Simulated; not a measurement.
# Sr: a line through an energy map, part 2 of 2

How does the energy of Sr (P6_3/mmc, No. 194; 2 atoms in the cell) vary with normal strain along x, at amplitude of mode 4 (43 cm⁻¹) = −0.70 Å?

DFT PBEsol, scalar-relativistic, plane waves, PAW. Earlier steps stand in the parts before.

### Step 6. The run at (−0.70 Å, 3.5 %)

The input, input.yaml:

```yaml
crystal:
  lattice:
    - [4.3413454729, 0.0, 0.0]
    - [-2.1706727365, 3.6325753296, 0.0]
    - [0.0, 0.0, 6.8785266073]
  atoms:
    - { symbol: Sr, position: [0.1664495862, 0.6666666667, 0.25] }
    - { symbol: Sr, position: [0.8335504138, 0.3333333333, 0.75] }
basis:
  ecutwfc: 420
kpoints:
  mp_grid: { grid: [12, 12, 8] }
hamiltonian:
  xc: pbesol
scf:
  occupations: { method: gaussian, width: 0.15 }
output:
  forces: true
  stress: true
  eigenvalues: true
```

Command:

```console
dft run input.yaml --threads 1 --pin off --max-ram 2048MiB --backend cpu --events-out ev --progress --plain --runs-dir out
```

Log:

```text
Warning: RAYON_NUM_THREADS=1 ignored (pool sized by the plan → 1); use --threads N
Engine: dft, aarch64-unknown-linux-gnu
Pseudopotentials: kind: paw
Pseudopotential: Sr, paw, valence charge 10, recommended cutoff 420 eV (normal), Sr.paw
Functional definition: PBEsol
  exchange = pbesol_x
  correlation = pbesol_c
Crystal: 2 atoms, lattice volume = 108.476 Å³
Basis set: ecut = 420 eV, 2137 PW (Γ), exchange–correlation on 60×60×96 points (8 copies of the dense FFT grid, shifted against one another)
Bands: 14, of which v1, the nominal top of the filled ones, is band 10 counted from 1 (9 counted from 0)
Symmetry: 4 space group operations
Space group: P21/m (ITA 11), of the structure as read, at distance tolerance 4.8e-5 Å
k-points: 370 of 1152
Non-local potential: Sr, projectors of the file, l = 0: 3, l = 1: 2, l = 2: 2
PAW form: soft (Blöchl's): semilocal exchange-correlation on the pseudo side does not see the compensation charge
PAW frozen core: Sr, regenerated for the run's functional, and the local potential with it (the file was generated under x = pbe(κ = 0.804, μ = 0.2195149727645171), c = pbe(β = 0.06672455060314922))
PAW one-centre angular grid: Sr, 110 points (default); XC on 64 Gauss nodes
Initial density: superposition of atomic densities (neutral atoms: chi_scale 0, normalization atom), corrected by the library's trained network
Initial wavefunctions: pseudopotential atomic-orbital guess
Functional: x = pbesol(κ = 0.804, μ = 0.12345679012345678), c = pbesol(β = 0.046)
SCF iter   1: F=—  HF=-6984.173884 eV  |F-HF|=—  |Δ(HF+E_count)|=         —  Δρ=1.70e-3  dr2=3.88e-3  ethr=1.77e-3  ⟨swp⟩=8.4  Hψ=37552  notcnv=0
preconditioner: auto → Kerker (q_TF=auto, 2.058 Å⁻¹)  [metal: Δε(μ)=0.008 eV  Ē_g=2.268 eV  σ=0.150 eV  W_gap=0.03  n_scr=22 (ndim 8)  ℏωp=7.1 eV  f_vac=0.000  D(μ)=2.36/eV (n_scr^D=22)]
SCF iter   2: F=—  HF=-6984.174502 eV  |F-HF|=—  |Δ(HF+E_count)|=   6.18e-4  Δρ=8.79e-4  dr2=1.52e-3  ethr=1.94e-5  ⟨swp⟩=2.5  Hψ=11303  notcnv=0
SCF iter   3: F=—  HF=-6984.174280 eV  |F-HF|=—  |Δ(HF+E_count)|=   2.22e-4  Δρ=2.35e-4  dr2=1.17e-4  ethr=7.60e-6  ⟨swp⟩=1.9  Hψ=5884  notcnv=0
SCF iter   4: F=—  HF=-6984.174259 eV  |F-HF|=—  |Δ(HF+E_count)|=   2.11e-5  Δρ=6.15e-5  dr2=4.64e-6  ethr=5.85e-7  ⟨swp⟩=2.4  Hψ=7759  notcnv=0
SCF iter   5: F=—  HF=-6984.174249 eV  |F-HF|=—  |Δ(HF+E_count)|=   9.14e-6  Δρ=1.16e-5  dr2=1.68e-7  ethr=2.32e-8  ⟨swp⟩=2.4  Hψ=8950  notcnv=0
SCF iter   6: F=-6984.174250 eV  HF=-6984.174250 eV  |F-HF|=1.79e-9  |Δ(HF+E_count)|=   3.71e-8  Δρ=3.07e-6  dr2=1.41e-8  ethr=5.00e-10  ⟨swp⟩=7.3  Hψ=29082  notcnv=0
SCF 1 converged in 6 iterations: F = -6984.174250 eV  dr2 = 1.41e-8
SCF converged after 6 iterations
Free energy (F): -6984.174250 eV
Harris-Foulkes:  -6984.174250 eV  (|F-HF|=1.79e-9)
Internal energy: -6984.147316 eV  (E = F + TS)
E sigma→0 (E₀):  -6984.160783 eV
Entropy (-TS):   -0.026933 eV (-13.467 meV/atom)
Fermi energy:    5.025305 eV
--- Per-component energies (eV) ---
  E_band       = -272.504757
  E_kinetic    = 483.105182
  E_local      = -1547.461674  (includes V_loc(G=0)·N_el)
  E_nonlocal   = 408.542496
  E_hartree    = 391.946792
  E_xc         = -338.910930
  E_vxc        = -317.157772  (∫ρ·V_xc dr)
  E_paw        = -5289.144159  (= ΣΔE_a)
  E_vpaw       = -83.427966  (= ΣTr[D̂ρ^β])
  E_aug_tail   = -0.000003  (compensation charges beyond the density's cutoff)
  E_ewald      = -1092.493715
  E_core_change = 0.268695  (= ΣΔE_core)
  E_smearing   = -0.026933  (= −TS)
  E_closure    = -0.000000  (closes the sum)
  Σ components = -6984.174250   (vs F -6984.174250, Δ=0.00e0)
--- Forces (eV/Å), atoms counted from 1 ---
  atom   1  Sr     0.22148262     0.36423534     0.00000000
  atom   2  Sr    -0.22148262    -0.36423534     0.00000000
  max |Σ_I F_I| component: 2.78e-17 eV/Å
--- Stress (GPa, compression-positive) ---
       -1.908078       0.732541       0.000000
        0.732541      -0.520254       0.000000
        0.000000       0.000000       1.668982
  P = ⅓ Tr σ = -0.2531 GPa (-2.531 kbar)
--- Band table (eV; the first three rows and the last of 370) ---
  k-point 0: bands = ["-31.5103", "-31.4789", "-13.7213", "-13.4453", "-13.4098", "-13.4044", "-13.3739", "-13.3494", "1.4152", "4.0555", "5.2499", "6.5428", "7.3837", "7.5265"]
  k-point 1: bands = ["-31.5091", "-31.4801", "-13.7091", "-13.4493", "-13.4087", "-13.4042", "-13.3753", "-13.3586", "1.4818", "3.8321", "5.4211", "6.5469", "7.3861", "7.4375"]
  k-point 2: bands = ["-31.5057", "-31.4836", "-13.6744", "-13.4659", "-13.4062", "-13.4029", "-13.3800", "-13.3782", "1.6771", "3.3743", "5.7232", "6.5247", "7.2927", "7.3953"]
  k-point 369: bands = ["-31.4858", "-31.4858", "-13.5547", "-13.5547", "-13.5362", "-13.5362", "-13.4220", "-13.4220", "4.5965", "4.5965", "4.7706", "4.7706", "6.5016", "6.5016"]
```

Wall time 23 s (1 thread of Arm Neoverse V2, shared host); peak memory 0.68 GiB.

That is 257 meV from the zero.

### Step 7. Point (−0.70 Å, 7.0 %)

input.yaml, as its differences from that of step 6:

```diff
@@ -2,4 +2,4 @@
   lattice:
-    - [4.3413454729, 0.0, 0.0]
-    - [-2.1706727365, 3.6325753296, 0.0]
+    - [4.488154257, 0.0, 0.0]
+    - [-2.2440771285, 3.6325753296, 0.0]
     - [0.0, 0.0, 6.8785266073]
@@ -20 +20,5 @@
   eigenvalues: true
+  write_density: true
+  write_potential: true
+  elf: true
+  volumetric_format: npy
```

Command:

```console
dft run input.yaml --threads 1 --pin off --max-ram 2048MiB --backend cpu --events-out ev --progress --plain --runs-dir out
```

Log:

```text
Warning: RAYON_NUM_THREADS=1 ignored (pool sized by the plan → 1); use --threads N
Engine: dft, aarch64-unknown-linux-gnu
Pseudopotentials: kind: paw
Pseudopotential: Sr, paw, valence charge 10, recommended cutoff 420 eV (normal), Sr.paw
Functional definition: PBEsol
  exchange = pbesol_x
  correlation = pbesol_c
Crystal: 2 atoms, lattice volume = 112.144 Å³
Basis set: ecut = 420 eV, 2197 PW (Γ), exchange–correlation on 60×60×96 points (8 copies of the dense FFT grid, shifted against one another)
Bands: 14, of which v1, the nominal top of the filled ones, is band 10 counted from 1 (9 counted from 0)
Symmetry: 4 space group operations
Space group: P21/m (ITA 11), of the structure as read, at distance tolerance 4.8e-5 Å
k-points: 370 of 1152
Non-local potential: Sr, projectors of the file, l = 0: 3, l = 1: 2, l = 2: 2
PAW form: soft (Blöchl's): semilocal exchange-correlation on the pseudo side does not see the compensation charge
PAW frozen core: Sr, regenerated for the run's functional, and the local potential with it (the file was generated under x = pbe(κ = 0.804, μ = 0.2195149727645171), c = pbe(β = 0.06672455060314922))
PAW one-centre angular grid: Sr, 110 points (default); XC on 64 Gauss nodes
Initial density: superposition of atomic densities (neutral atoms: chi_scale 0, normalization atom), corrected by the library's trained network
Initial wavefunctions: pseudopotential atomic-orbital guess
Functional: x = pbesol(κ = 0.804, μ = 0.12345679012345678), c = pbesol(β = 0.046)
SCF iter   1: F=—  HF=-6984.122941 eV  |F-HF|=—  |Δ(HF+E_count)|=         —  Δρ=1.63e-3  dr2=3.45e-3  ethr=1.77e-3  ⟨swp⟩=8.4  Hψ=37485  notcnv=0
preconditioner: auto → Kerker (q_TF=auto, 2.047 Å⁻¹)  [metal: Δε(μ)=0.005 eV  Ē_g=2.238 eV  σ=0.150 eV  W_gap=0.02  n_scr=22 (ndim 8)  ℏωp=7.0 eV  f_vac=0.000  D(μ)=2.34/eV (n_scr^D=18)]
SCF iter   2: F=—  HF=-6984.123689 eV  |F-HF|=—  |Δ(HF+E_count)|=   7.48e-4  Δρ=8.20e-4  dr2=1.28e-3  ethr=1.72e-5  ⟨swp⟩=2.5  Hψ=11349  notcnv=0
SCF iter   3: F=—  HF=-6984.123550 eV  |F-HF|=—  |Δ(HF+E_count)|=   1.38e-4  Δρ=2.25e-4  dr2=1.13e-4  ethr=6.39e-6  ⟨swp⟩=1.7  Hψ=5693  notcnv=0
SCF iter   4: F=—  HF=-6984.123533 eV  |F-HF|=—  |Δ(HF+E_count)|=   1.77e-5  Δρ=5.47e-5  dr2=4.24e-6  ethr=5.67e-7  ⟨swp⟩=2.4  Hψ=7599  notcnv=0
SCF iter   5: F=—  HF=-6984.123522 eV  |F-HF|=—  |Δ(HF+E_count)|=   1.02e-5  Δρ=1.03e-5  dr2=1.43e-7  ethr=2.12e-8  ⟨swp⟩=2.5  Hψ=8892  notcnv=0
SCF iter   6: F=-6984.123523 eV  HF=-6984.123523 eV  |F-HF|=8.32e-10  |Δ(HF+E_count)|=   3.25e-8  Δρ=2.74e-6  dr2=1.35e-8  ethr=5.00e-10  ⟨swp⟩=12.2  Hψ=45598  notcnv=0
SCF 1 converged in 6 iterations: F = -6984.123523 eV  dr2 = 1.35e-8
SCF converged after 6 iterations
Free energy (F): -6984.123523 eV
Harris-Foulkes:  -6984.123523 eV  (|F-HF|=8.32e-10)
Internal energy: -6984.096831 eV  (E = F + TS)
E sigma→0 (E₀):  -6984.110177 eV
Entropy (-TS):   -0.026692 eV (-13.346 meV/atom)
Fermi energy:    4.796485 eV
--- Per-component energies (eV) ---
  E_band       = -278.097759
  E_kinetic    = 482.582676
  E_local      = -1568.026316  (includes V_loc(G=0)·N_el)
  E_nonlocal   = 408.538021
  E_hartree    = 399.515480
  E_xc         = -338.636990
  E_vxc        = -316.790338  (∫ρ·V_xc dr)
  E_paw        = -5289.140354  (= ΣΔE_a)
  E_vpaw       = -83.434105  (= ΣTr[D̂ρ^β])
  E_aug_tail   = -0.000003  (compensation charges beyond the density's cutoff)
  E_ewald      = -1079.198040
  E_core_change = 0.268695  (= ΣΔE_core)
  E_smearing   = -0.026692  (= −TS)
  E_closure    = 0.000000  (closes the sum)
  Σ components = -6984.123523   (vs F -6984.123523, Δ=0.00e0)
--- Forces (eV/Å), atoms counted from 1 ---
  atom   1  Sr     0.23772677     0.37417930     0.00000000
  atom   2  Sr    -0.23772677    -0.37417930    -0.00000000
  max |Σ_I F_I| component: 2.78e-17 eV/Å
--- Stress (GPa, compression-positive) ---
       -2.495702       0.711642       0.000000
        0.711642      -0.715444      -0.000000
        0.000000      -0.000000       1.688158
  P = ⅓ Tr σ = -0.5077 GPa (-5.077 kbar)
--- Band table (eV; the first three rows and the last of 370) ---
  k-point 0: bands = ["-31.8069", "-31.7763", "-14.0100", "-13.7451", "-13.7149", "-13.7037", "-13.6779", "-13.6478", "1.2384", "3.8939", "5.0475", "6.2432", "7.0241", "7.1953"]
  k-point 1: bands = ["-31.8058", "-31.7775", "-13.9982", "-13.7490", "-13.7136", "-13.7035", "-13.6793", "-13.6566", "1.3047", "3.6647", "5.2209", "6.2580", "7.0206", "7.0906"]
  k-point 2: bands = ["-31.8025", "-31.7808", "-13.9647", "-13.7650", "-13.7101", "-13.7029", "-13.6836", "-13.6763", "1.4996", "3.2009", "5.5181", "6.2681", "6.9078", "7.0201"]
  k-point 369: bands = ["-31.7849", "-31.7849", "-13.8507", "-13.8507", "-13.8166", "-13.8166", "-13.7144", "-13.7144", "4.3394", "4.3394", "4.5211", "4.5211", "6.2184", "6.2184"]
```

Run time: 37 s. Hardware: 1 thread of Arm Neoverse V2, shared host; peak memory 0.68 GiB.

Density in a lattice plane of the grid's cell (edges 4.49 and 6.88 Å, at 0.333 of the third edge), which holds Sr.

Values in e/Å³, 12 rows by 8 columns:
```
0.11 0.05 0.04 0.04 0.04 0.08 0.21 0.26
0.74 0.09 0.04 0.04 0.05 0.38 1.88 2.28
1.56 0.13 0.04 0.04 0.07 0.79 2.55 1.93
0.74 0.09 0.04 0.04 0.05 0.38 1.86 2.23
0.12 0.05 0.04 0.04 0.04 0.08 0.23 0.28
0.05 0.04 0.04 0.04 0.04 0.04 0.05 0.06
0.06 0.05 0.04 0.04 0.04 0.04 0.05 0.05
0.12 0.08 0.05 0.04 0.04 0.04 0.05 0.08
0.21 0.12 0.05 0.04 0.04 0.04 0.05 0.12
0.12 0.08 0.05 0.04 0.04 0.04 0.05 0.08
0.06 0.05 0.04 0.04 0.04 0.04 0.05 0.05
0.05 0.04 0.04 0.04 0.04 0.04 0.05 0.05
```
Columns run along the first of these edges and rows up along the second, over one cell in 8 and 12 even steps from the bottom left corner. Atoms in the plane (fractional): Sr at (0.83, 0.75).

ELF in the same plane.

Ten even steps from '0' (0.07) to '9' (0.86):
```
0024566531000000
2002455310035664
7200243100489999
9600132002798569
9710122003895017
9600132002798569
7200243100489999
1002455310025764
0024566531000000
1235566654211000
1123456665543211
0001245565542100
0000024555421000
2100013454310001
3210002444310002
2100013454310001
0000024555421000
0001245555542100
1123456665543211
1245666654210000
```
Columns run along the first of these edges and rows up along the second, over one cell in 16 and 20 even steps from the bottom left corner. Atoms in the plane (fractional): Sr at (0.83, 0.75).

Both are smooth fields of the valence electrons: close to the nuclei they are not physical.

Maxima of ELF outside the ion cores: 0.59 between the atoms, 2.7 Å from Sr.

Energy on the map's scale: 308 meV.

### Step 8. What came out

This closing draws on all 2 parts.

```
normal strain along x (%)  step  energy (meV)  slope (meV per %)  pressure (GPa)  largest force on an atom (eV/Å)
                     −7.0     3           213               −6.4            0.88                            0.357
                     −3.5     4           205                1.6            0.43                            0.382
                      0.0     5           222                7.6            0.06                            0.406
                      3.5     6           257               12.5           −0.25                            0.426
                      7.0     7           308               16.3           −0.51                            0.443
```

Energies count from the relaxed high-symmetry cell. Slopes come from the forces (and the stress, where the cell changes), not from differences of energies.

What this shows: Along the line the energy is lowest at −3.5 %, 205 meV from the zero. A fit to energies and slopes at the lowest point and its two neighbours puts the minimum at −4.29 %, with a curvature of about 2.1 meV per %². The highest point computed, at 7.0 %, lies 103 meV above the lowest. This is one cut through a surface in two coordinates; the map's lowest point lies off it. With the other coordinates free, the energies away from the reference would be the same or lower.
